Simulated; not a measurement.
**InH3 (triplet): correlated methods under varied settings at distance In1–H2 = 4.777 Å**

What do other methods and options give for InH3 (triplet) at this geometry, and how long do they take?

The runs use an electronic-structure code, Gaussian basis; the settings change from run to run.

32 further runs of the same task are left out: 6 for a known fault of the program, 20 that didn't finish, 6 set aside as unsound or not needed.

## (1) The system

The geometry derives from a PBE0/def2-TZVP stationary point (not a proven minimum). One bond is set to the value named and the two fragments are kept rigid. No spin-orbit coupling is included. Elements past krypton take def2 core potentials.

4 atoms, charge 0, spin multiplicity 3.

Atoms are counted from 1 here; the program's logs count them from 0.

Bond lengths: H3–H4 0.769 Å.

## (2) HF/def2-SVP

Contents of in.yaml:

```yaml
crystal:
  periodic: [false, false, false]
  atoms:
    - {symbol: In, position_ang: [0.000000, 0.042606, -0.034964]}
    - {symbol: H, position_ang: [0.000000, -4.690428, -0.681585]}
    - {symbol: H, position_ang: [0.384545, -0.081468, 2.332240]}
    - {symbol: H, position_ang: [-0.384545, -0.081468, 2.332240]}
basis:
  gaussian: {orbitals: def2-SVP, fitting: {mean_field: def2-universal-jkfit}}
magnetization: {spin_polarized: false, initial_magnetization: 2}
hamiltonian: {xc: hf}
output: {orbitals: {seedname: orbitals}}
```

Started as:

```
> dft run in.yaml --threads 1 --pin off --events-out ev --progress --plain --max-ram 2393MiB
```

Standard output:

```text
Functional definition: HF
  name "HF"
  cite "Fock, Z. Phys. 61, 126 (1930) doi:10.1007/BF01340294"
  parent pbe
  exchange = exact_x
  correlation = 0
272 factors; integrals over basis functions are off by at most 6.8e-1 eV
mean field evaluation 1: about -5191.9025 eV, gradient 7.0e0 eV
mean field evaluation 2: about -5192.4544 eV, gradient 2.0e0 eV
mean field evaluation 4: about -5192.5081 eV, gradient 2.9e-1 eV
mean field evaluation 8: about -5192.5095 eV, gradient 5.9e-6 eV
mean field evaluation 16: about -5192.4585 eV, gradient 1.6e-1 eV
mean field evaluation 32: about -5191.7159 eV, gradient 1.6e0 eV
mean field -5192.50945545 eV, -190.8212028785 hartree, gradient 5.9e-6 eV, S^2 2.000000; 2 other end points of the search recorded, 0 dependent functions left out
reference -5192.50945545 eV, -190.8212028785 hartree; 13, 11 occupied and 28, 30 virtual orbitals, 272 factors
Total energy: -5192.50945545 eV, -190.8212028785 hartree
```

Wall time 0.88 s (1 thread of AMD EPYC, shared host).

## (3) MP2 on ROHF/def2-SVP

Changes to in.yaml since step 2:

```diff
@@ -8,5 +8,5 @@
 basis:
-  gaussian: {orbitals: def2-SVP, fitting: {mean_field: def2-universal-jkfit}}
+  gaussian: {orbitals: def2-SVP}
 magnetization: {spin_polarized: false, initial_magnetization: 2}
-hamiltonian: {xc: hf}
-output: {orbitals: {seedname: orbitals}}
+correlation: {method: mp2, electrons: outside_noble_gas}
+output: {forces: true}
```

Launched as before.

Standard output (excerpt; [...] marks lines left out):

```text
Functional definition: HF
  name "HF"
  cite "Fock, Z. Phys. 61, 126 (1930) doi:10.1007/BF01340294"
  parent pbe
[...]
495 factors; integrals over basis functions are off by at most 6.0e-4 eV
[...]
mean field -5192.50948586 eV, -190.8212039960 hartree, gradient 1.1e-6 eV, S^2 2.000000; 8 other end points of the search recorded, 0 dependent functions left out
[...]
9 core orbitals not correlated: weight in the atoms' cores, before any rotation towards them, 0.999 or more for the frozen orbitals, at most 0.002 for the correlated occupied ones
reference -5192.50948586 eV, -190.8212039960 hartree; 4, 2 occupied and 28, 30 virtual orbitals, 495 factors
second order -1.53148628 eV of doubles, -0.03685811 eV of singles
[...]
Total energy: -5194.07783025 eV, -190.8788395895 hartree
Atom 0 at     0.000000     0.042606    -0.034964 Å, force    -0.000000     0.033062    -0.657712 eV/Å
Atom 1 at     0.000000    -4.690428    -0.681585 Å, force    -0.000000     0.001648     0.000353 eV/Å
Atom 2 at     0.384545    -0.081468     2.332240 Å, force    -0.176021    -0.017355     0.328680 eV/Å
Atom 3 at    -0.384545    -0.081468     2.332240 Å, force     0.176021    -0.017355     0.328680 eV/Å
Dipole moment:     0.000000    -0.010304     0.154218 e Å
```

Wall time 4 s (1 thread of AMD EPYC, shared host).

## (4) MP2 on ROHF/def2-mTZVP

Changes to in.yaml since step 3:

```diff
@@ -8,5 +8,6 @@
 basis:
-  gaussian: {orbitals: def2-SVP}
+  gaussian: {orbitals: def2-mTZVP}
 magnetization: {spin_polarized: false, initial_magnetization: 2}
-correlation: {method: mp2, electrons: outside_noble_gas}
-output: {forces: true}
+correlation: {method: mp2, electrons: all}
+accuracy: high
+scf: {lower_state_search: off}
```

Same command.

Standard output (excerpt; [...] marks lines left out):

```text
Functional definition: HF
  name "HF"
  cite "Fock, Z. Phys. 61, 126 (1930) doi:10.1007/BF01340294"
  parent pbe
[...]
966 factors; integrals over basis functions are off by at most 3.0e-9 eV
[...]
mean field -5192.53207617 eV, -190.8220341747 hartree, gradient 7.2e-8 eV, S^2 2.000000; 0 other end points of the search recorded, 0 dependent functions left out
reference -5192.53207617 eV, -190.8220341747 hartree; 13, 11 occupied and 32, 34 virtual orbitals, 966 factors
second order -3.92160005 eV of doubles, -0.04472184 eV of singles
Total energy: -5196.49839807 eV, -190.9677938158 hartree
Checks for a lower state left out: stability, starts, cluster_reference, orbital_swaps, neighbouring_geometries, increment
```

It took 2.6 s on 1 thread of AMD EPYC, shared host.

## (5) MRCISD+Q(relaxed)(4,4)/def2-SVP

Changes to in.yaml since step 4:

```diff
@@ -8,6 +8,4 @@
 basis:
-  gaussian: {orbitals: def2-mTZVP}
+  gaussian: {orbitals: def2-SVP}
 magnetization: {spin_polarized: false, initial_magnetization: 2}
-correlation: {method: mp2, electrons: all}
-accuracy: high
-scf: {lower_state_search: off}
+correlation: {method: fic_mrcisd_q_relaxed, electrons: outside_noble_gas, active_space: {window: {electrons: 4, orbitals: 4}}}
```

Same command.

Standard output (excerpt; [...] marks lines left out):

```text
Functional definition: HF
  name "HF"
  cite "Fock, Z. Phys. 61, 126 (1930) doi:10.1007/BF01340294"
  parent pbe
[...]
495 factors; integrals over basis functions are off by at most 6.0e-4 eV
[...]
mean field -5192.50948586 eV, -190.8212039960 hartree, gradient 1.1e-6 eV, S^2 2.000000; 8 other end points of the search recorded, 0 dependent functions left out
reference -5192.50948586 eV, -190.8212039960 hartree; 13, 11 occupied and 28, 30 virtual orbitals, 495 factors
state -5193.00321661 eV, -190.8393482662 hartree
contracted CI cycle   1: correlation 0.00000000 eV, 0.0000000000 hartree, residual 8.08e0 eV
contracted CI cycle   2: correlation -1.53104269 eV, -0.0562647812 hartree, residual 1.62e0 eV
contracted CI cycle   3: correlation -1.59092839 eV, -0.0584655398 hartree, residual 6.56e-1 eV
[...]
contracted CI cycle   2: correlation -1.69330881 eV, -0.0622279511 hartree, residual 1.78e0 eV
contracted CI cycle   3: correlation -1.76275703 eV, -0.0647801259 hartree, residual 4.63e-1 eV
contracted CI cycle   4: correlation -1.76826037 eV, -0.0649823700 hartree, residual 1.90e-1 eV
contracted CI cycle   5: correlation -1.76929758 eV, -0.0650204868 hartree, residual 6.74e-2 eV
contracted CI cycle   6: correlation -1.76940998 eV, -0.0650246174 hartree, residual 1.98e-2 eV
contracted CI cycle   7: correlation -1.76941853 eV, -0.0650249315 hartree, residual 5.65e-3 eV
contracted CI cycle   8: correlation -1.76941935 eV, -0.0650249616 hartree, residual 2.01e-3 eV
contracted CI cycle   9: correlation -1.76941944 eV, -0.0650249651 hartree, residual 6.92e-4 eV
state -5192.82772070 eV, -190.8328989105 hartree; corrected -5194.69216668 eV, -190.9014160367 hartree
state -5193.00321661 eV, -190.8393482662 hartree; corrected -5194.70565699 eV, -190.9019117964 hartree
Total energy: -5194.70565699 eV, -190.9019117964 hartree
```

It took 6.5 s on 1 thread of AMD EPYC, shared host.

From the report: 16 determinants; active occupations 1.98, 1.00, 1.00, 0.02.

## (6) BCCD(T) on UHF/def2-SVP

Changes to in.yaml since step 5:

```diff
@@ -9,3 +9,4 @@
   gaussian: {orbitals: def2-SVP}
-magnetization: {spin_polarized: false, initial_magnetization: 2}
-correlation: {method: fic_mrcisd_q_relaxed, electrons: outside_noble_gas, active_space: {window: {electrons: 4, orbitals: 4}}}
+magnetization: {spin_polarized: true, initial_magnetization: 2}
+correlation: {method: bccd_t, electrons: all, diis_vectors: 1}
+accuracy: high
```

Same command.

Standard output (excerpt; [...] marks lines left out):

```text
Functional definition: HF
  name "HF"
  cite "Fock, Z. Phys. 61, 126 (1930) doi:10.1007/BF01340294"
  parent pbe
[...]
904 factors; integrals over basis functions are off by at most 2.3e-9 eV
[...]
mean field -5192.57929712 eV, -190.8237695123 hartree, gradient 1.1e-8 eV, S^2 2.012581; 13 other end points of the search recorded, 0 dependent functions left out
determinant -5192.57929712 eV, -190.8237695123 hartree, with singles and doubles -5195.79527912 eV, -190.9419546710 hartree
determinant -5192.43797887 eV, -190.8185761627 hartree, with singles and doubles -5195.64175258 eV, -190.9363126747 hartree
determinant -5191.29047676 eV, -190.7764062379 hartree, with singles and doubles -5194.59272365 eV, -190.8977615728 hartree
determinant -5190.10056825 eV, -190.7326779066 hartree, with singles and doubles -5192.43386527 eV, -190.8184249908 hartree
determinant -5192.57929712 eV, -190.8237695123 hartree, with singles and doubles -5195.78326383 eV, -190.9415131174 hartree
determinant -5192.43797887 eV, -190.8185761627 hartree, with singles and doubles -5195.62562986 eV, -190.9357201757 hartree
reference -5192.57929712 eV, -190.8237695123 hartree; 13, 11 occupied and 28, 30 virtual orbitals, 904 factors
second order -2.61728456 eV of doubles, -0.00000000 eV of singles
cycle   1  -3.19669295 eV  change    7.3e-3 eV  update   3.6e-3
[...]
cycle  26  -3.19426335 eV  change   1.3e-10 eV  update   2.1e-9
perturbative correction -0.08830970 eV, -0.0032453215 hartree
Total energy: -5195.86187016 eV, -190.9444018467 hartree
```

It took 45 s on 1 thread of AMD EPYC, shared host; peak memory 0.25 GiB.

From the report: ⟨S²⟩ of the determinant 2.013 (pure triplet: 2.00); correlation -3.2826 eV; largest double amplitude 0.09.

## (7) The runs in one table

Where basis and cores are those of an earlier FCI/def2-SVP run (-5194.6650 eV), and the state is the same kind, the miss against it is given.

| level | correlated | functions | energy (eV) | from FCI (meV) | time |
| --- | --- | --- | --- | --- | --- |
| HF/def2-SVP |  | 41 | -5192.5095 | 2155.6 | 0.88 s |
| MP2 on ROHF/def2-SVP | outside noble gas | 41 | -5194.0778 | 587.2 | 4 s |
| MP2 on ROHF/def2-mTZVP | all | 45 | -5196.4984 |  | 2.6 s |
| MRCISD+Q(relaxed)(4,4)/def2-SVP | outside noble gas | 41 | -5194.7057 | -40.6 | 6.5 s |
| BCCD(T) on UHF/def2-SVP | all | 41 | -5195.8619 |  | 45 s |

## (8) Outcome

| quantity | value |
| --- | --- |
| runs | 5 |
| quickest | HF/def2-SVP, 0.88 s |
| slowest | BCCD(T) on UHF/def2-SVP, 45 s |

**Reading.** Total energies in different bases, with other cores or another treatment of relativity can't be set against each other. BCCD(T) on UHF/def2-SVP took 51 times as long as HF/def2-SVP; the jobs differ in more than the method. Among the correlated runs with a miss given, it spans -41 to +587 meV. Hartree-Fock, CASSCF and CASCI lack dynamic correlation by design.
